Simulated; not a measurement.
# Mer-FeBr3(THF)3 (C12H24Br3FeO3) (doublet): one molecule under many settings, part 2 of 2

Gaussian basis; the settings change from run to run.

## Step 5: CAM-B3LYP/def2-SVPD

Options: density fitting with def2-universal-jkfit.

The input, in.yaml:

```yaml
crystal:
  periodic: [false, false, false]
  atoms:
    - {symbol: Fe, position_ang: [0.841658, -0.066819, -0.193818]}
    - {symbol: Br, position_ang: [1.303104, 0.120006, 2.192792]}
    - {symbol: Br, position_ang: [0.208790, -0.208352, -2.541139]}
    - {symbol: Br, position_ang: [3.147159, -0.299386, -0.694723]}
    - {symbol: O, position_ang: [-1.123498, 0.096222, 0.250282]}
    - {symbol: C, position_ang: [-2.159364, -0.773165, -0.282294]}
    - {symbol: C, position_ang: [-3.378617, -0.477600, 0.575778]}
    - {symbol: C, position_ang: [-3.181461, 1.003110, 0.907147]}
    - {symbol: C, position_ang: [-1.688895, 1.060892, 1.177304]}
    - {symbol: H, position_ang: [-1.791427, -1.807345, -0.227075]}
    - {symbol: H, position_ang: [-2.303627, -0.510170, -1.342624]}
    - {symbol: H, position_ang: [-4.318747, -0.689621, 0.044871]}
    - {symbol: H, position_ang: [-3.362663, -1.079894, 1.500370]}
    - {symbol: H, position_ang: [-3.447549, 1.629720, 0.038124]}
    - {symbol: H, position_ang: [-3.772469, 1.344445, 1.770775]}
    - {symbol: H, position_ang: [-1.213128, 2.031917, 0.982288]}
    - {symbol: H, position_ang: [-1.425480, 0.745406, 2.199899]}
    - {symbol: O, position_ang: [0.914333, 2.000308, -0.268659]}
    - {symbol: C, position_ang: [0.293731, 2.795936, -1.310585]}
    - {symbol: C, position_ang: [0.617023, 4.227262, -0.926362]}
    - {symbol: C, position_ang: [2.037075, 4.072105, -0.381891]}
    - {symbol: C, position_ang: [1.933748, 2.788036, 0.423036]}
    - {symbol: H, position_ang: [-0.776632, 2.541497, -1.335483]}
    - {symbol: H, position_ang: [0.734205, 2.517257, -2.281178]}
    - {symbol: H, position_ang: [0.541743, 4.912996, -1.783842]}
    - {symbol: H, position_ang: [-0.064437, 4.586551, -0.135399]}
    - {symbol: H, position_ang: [2.750557, 3.948668, -1.213766]}
    - {symbol: H, position_ang: [2.371296, 4.919968, 0.234652]}
    - {symbol: H, position_ang: [2.855009, 2.191198, 0.458578]}
    - {symbol: H, position_ang: [1.574866, 2.955490, 1.450711]}
    - {symbol: O, position_ang: [0.612176, -2.141045, -0.094414]}
    - {symbol: C, position_ang: [0.615502, -2.870516, 1.161426]}
    - {symbol: C, position_ang: [0.559668, -4.327805, 0.746489]}
    - {symbol: C, position_ang: [1.455468, -4.313887, -0.491817]}
    - {symbol: C, position_ang: [1.036499, -3.025778, -1.180742]}
    - {symbol: H, position_ang: [-0.237639, -2.513369, 1.757194]}
    - {symbol: H, position_ang: [1.542309, -2.631352, 1.708001]}
    - {symbol: H, position_ang: [0.914318, -4.998318, 1.544358]}
    - {symbol: H, position_ang: [-0.470530, -4.622778, 0.479355]}
    - {symbol: H, position_ang: [2.515510, -4.256981, -0.191674]}
    - {symbol: H, position_ang: [1.328402, -5.191290, -1.143613]}
    - {symbol: H, position_ang: [1.842047, -2.525021, -1.733642]}
    - {symbol: H, position_ang: [0.170006, -3.158478, -1.848655]}
basis:
  gaussian: {orbitals: def2-SVPD, fitting: {mean_field: def2-universal-jkfit}}
magnetization: {spin_polarized: true, initial_magnetization: 1}
hamiltonian: {xc: {name: CAM-B3LYP}}
output: {forces: true}
```

On the command line:

```sh
> dft run in.yaml --threads 2 --pin off --events-out ev --progress --plain --max-ram 22528MiB --backend cuda --devices 0, --max-vram 18GiB
```

What it wrote:

```text
Functional definition: CAM-B3LYP
  name "CAM-B3LYP"
  cite "Yanai, Tew & Handy, Chem. Phys. Lett. 393, 51 (2004) doi:10.1016/j.cplett.2004.06.011"
  cite "Iikura, Tsuneda, Yanai & Hirao, J. Chem. Phys. 115, 3540 (2001) doi:10.1063/1.1383587"
  cite "Becke, Phys. Rev. A 38, 3098 (1988) doi:10.1103/PhysRevA.38.3098"
  cite "Lee, Yang & Parr, Phys. Rev. B 37, 785 (1988) doi:10.1103/PhysRevB.37.785"
  cite "Vosko, Wilk & Nusair, Can. J. Phys. 58, 1200 (1980) doi:10.1139/p80-159"
  parameter alpha = 0.19
  parameter beta = 0.46
  parameter omega = 0.33/bohr
  parameter ac = 0.81
  # Exact exchange under (alpha + beta erf(omega r))/r, Becke's under what is left of 1/r.
  exchange = (1 - alpha - beta)*b88_x + beta*b88_x_sr(omega) + alpha*exact_x + beta*exact_x_lr(omega)
  correlation = (1 - ac)*vwn5_c + ac*lyp_c
2625 factors; integrals over basis functions are off by at most 2.2e-1 eV
2625 factors; integrals over basis functions are off by at most 2.4e-5 eV
mean field evaluation 1: about -263452.1774 eV, gradient 5.7e1 eV
mean field evaluation 2: about -263433.0296 eV, gradient 9.7e1 eV
mean field evaluation 4: about -263466.4610 eV, gradient 8.8e0 eV
mean field evaluation 8: about -263466.8344 eV, gradient 8.0e-1 eV
mean field evaluation 16: about -263466.9192 eV, gradient 2.3e-1 eV
mean field evaluation 32: about -263466.9694 eV, gradient 2.8e-5 eV
mean field -263466.96943010 eV, -9682.2325422302 hartree, gradient 7.1e-6 eV, S^2 1.149005; 6 other end points of the search recorded, 0 dependent functions left out
the calculation of the forces begins
reference -263466.96967146 eV, -9682.2325510998 hartree; 126, 125 occupied and 532, 533 virtual orbitals, 2625 factors
Total energy: -263466.96967146 eV, -9682.2325510998 hartree
Atom 0 at     0.841658    -0.066819    -0.193818 Å, force    -0.119563     0.052055     0.018881 eV/Å
Atom 1 at     1.303104     0.120006     2.192792 Å, force     0.055148    -0.005538     0.031086 eV/Å
Atom 2 at     0.208790    -0.208352    -2.541139 Å, force     0.031797     0.000821    -0.049143 eV/Å
Atom 3 at     3.147159    -0.299386    -0.694723 Å, force     0.074830    -0.009378    -0.018679 eV/Å
Atom 4 at    -1.123498     0.096222     0.250282 Å, force    -0.205530     0.009523     0.070444 eV/Å
Atom 5 at    -2.159364    -0.773165    -0.282294 Å, force     0.113103    -0.059814    -0.080621 eV/Å
Atom 6 at    -3.378617    -0.477600     0.575778 Å, force    -0.127587    -0.045186     0.013080 eV/Å
Atom 7 at    -3.181461     1.003110     0.907147 Å, force    -0.126161     0.075634     0.042723 eV/Å
Atom 8 at    -1.688895     1.060892     1.177304 Å, force     0.152418     0.032009     0.008296 eV/Å
Atom 9 at    -1.791427    -1.807345    -0.227075 Å, force    -0.080698     0.201143     0.004840 eV/Å
Atom 10 at    -2.303627    -0.510170    -1.342624 Å, force     0.008741    -0.046080     0.234941 eV/Å
Atom 11 at    -4.318747    -0.689621     0.044871 Å, force     0.142724     0.033287     0.058360 eV/Å
Atom 12 at    -3.362663    -1.079894     1.500370 Å, force     0.000038     0.081754    -0.143837 eV/Å
Atom 13 at    -3.447549     1.629720     0.038124 Å, force     0.045850    -0.091561     0.135373 eV/Å
Atom 14 at    -3.772469     1.344445     1.770775 Å, force     0.105221    -0.059740    -0.120420 eV/Å
Atom 15 at    -1.213128     2.031917     0.982288 Å, force    -0.106194    -0.183328     0.029219 eV/Å
Atom 16 at    -1.425480     0.745406     2.199899 Å, force    -0.078475     0.058123    -0.216466 eV/Å
Atom 17 at     0.914333     2.000308    -0.268659 Å, force     0.111028    -0.047947    -0.058143 eV/Å
Atom 18 at     0.293731     2.795936    -1.310585 Å, force    -0.097865    -0.132608    -0.063088 eV/Å
Atom 19 at     0.617023     4.227262    -0.926362 Å, force    -0.054249     0.106636    -0.022601 eV/Å
Atom 20 at     2.037075     4.072105    -0.381891 Å, force     0.082444     0.107061    -0.001927 eV/Å
Atom 21 at     1.933748     2.788036     0.423036 Å, force     0.017902    -0.164707     0.075034 eV/Å
Atom 22 at    -0.776632     2.541497    -1.335483 Å, force     0.196952     0.072268     0.017651 eV/Å
Atom 23 at     0.734205     2.517257    -2.281178 Å, force    -0.070548     0.056732     0.208988 eV/Å
Atom 24 at     0.541743     4.912996    -1.783842 Å, force     0.022074    -0.114353     0.108917 eV/Å
Atom 25 at    -0.064437     4.586551    -0.135399 Å, force     0.091800    -0.046749    -0.117149 eV/Å
Atom 26 at     2.750557     3.948668    -1.213766 Å, force    -0.087266     0.019313     0.121967 eV/Å
Atom 27 at     2.371296     4.919968     0.234652 Å, force    -0.059012    -0.124433    -0.068598 eV/Å
Atom 28 at     2.855009     2.191198     0.458578 Å, force    -0.182097     0.132276    -0.015566 eV/Å
Atom 29 at     1.574866     2.955490     1.450711 Å, force     0.064819    -0.006696    -0.195015 eV/Å
Atom 30 at     0.612176    -2.141045    -0.094414 Å, force     0.181967     0.007421     0.005987 eV/Å
Atom 31 at     0.615502    -2.870516     1.161426 Å, force    -0.026346     0.155714     0.080757 eV/Å
Atom 32 at     0.559668    -4.327805     0.746489 Å, force    -0.037049    -0.109989     0.052725 eV/Å
Atom 33 at     1.455468    -4.313887    -0.491817 Å, force     0.060878    -0.100401    -0.032773 eV/Å
Atom 34 at     1.036499    -3.025778    -1.180742 Å, force    -0.009087     0.152597    -0.077132 eV/Å
Atom 35 at    -0.237639    -2.513369     1.757194 Å, force     0.147057    -0.091070    -0.120800 eV/Å
Atom 36 at     1.542309    -2.631352     1.708001 Å, force    -0.191309    -0.061383    -0.128167 eV/Å
Atom 37 at     0.914318    -4.998318     1.544358 Å, force    -0.038053     0.114672    -0.118523 eV/Å
Atom 38 at    -0.470530    -4.622778     0.479355 Å, force     0.150685     0.043045     0.045082 eV/Å
Atom 39 at     2.515510    -4.256981    -0.191674 Å, force    -0.154704    -0.017610    -0.055250 eV/Å
Atom 40 at     1.328402    -5.191290    -1.143613 Å, force    -0.002690     0.129166     0.082854 eV/Å
Atom 41 at     1.842047    -2.525021    -1.733642 Å, force    -0.167565    -0.123188     0.120504 eV/Å
Atom 42 at     0.170006    -3.158478    -1.848655 Å, force     0.164572     0.000509     0.136187 eV/Å
Dipole moment:    -1.273430     0.121984     0.288806 e Å
```

It took 93 s on 1 × H100 (card shared with other runs) with 2 threads of AMD EPYC 7R13, shared host; peak host memory 2.3 GiB.

Largest force 0.240 eV/Å, dipole 6.30 D, ⟨S²⟩ 1.149. The spin excess of 0.40 shows a contaminated determinant.

## Step 6: The runs in one table

```
              level  charge  multiplicity  geometry  functions  energy (eV)     time
     wB97/def2-TZVP       0             2   relaxed        798  -263525.075     77 s
      B2PLYP/STO-3G       0             2    scaled        171  -260523.107  2.3 min
      SVWN5/cc-pVDZ       0             2   relaxed        454  -262987.595     15 s
CAM-B3LYP/def2-SVPD       0             2   relaxed        658  -263466.970     93 s
```

## Step 7: Outcome

This closing draws on all 2 parts.

```
                                         quantity                   value
                                             runs                       4
                                         quickest     SVWN5/cc-pVDZ, 15 s
                                          slowest  B2PLYP/STO-3G, 2.3 min
spread of total energies, same state and geometry                537.5 eV
                  dipole, same state and geometry          5.87 to 6.30 D
```

**Reading.** B2PLYP/STO-3G took 10 times as long as SVWN5/cc-pVDZ. At the r2SCAN-D4/def2-SVP geometry and in the same state, runs without warnings or point charges leave forces up to 0.84 eV/Å (SVWN5/cc-pVDZ), against 3.9 eV/Å where the atoms were moved. At that geometry and state the dipole changes by 7 % between the lowest and highest value.
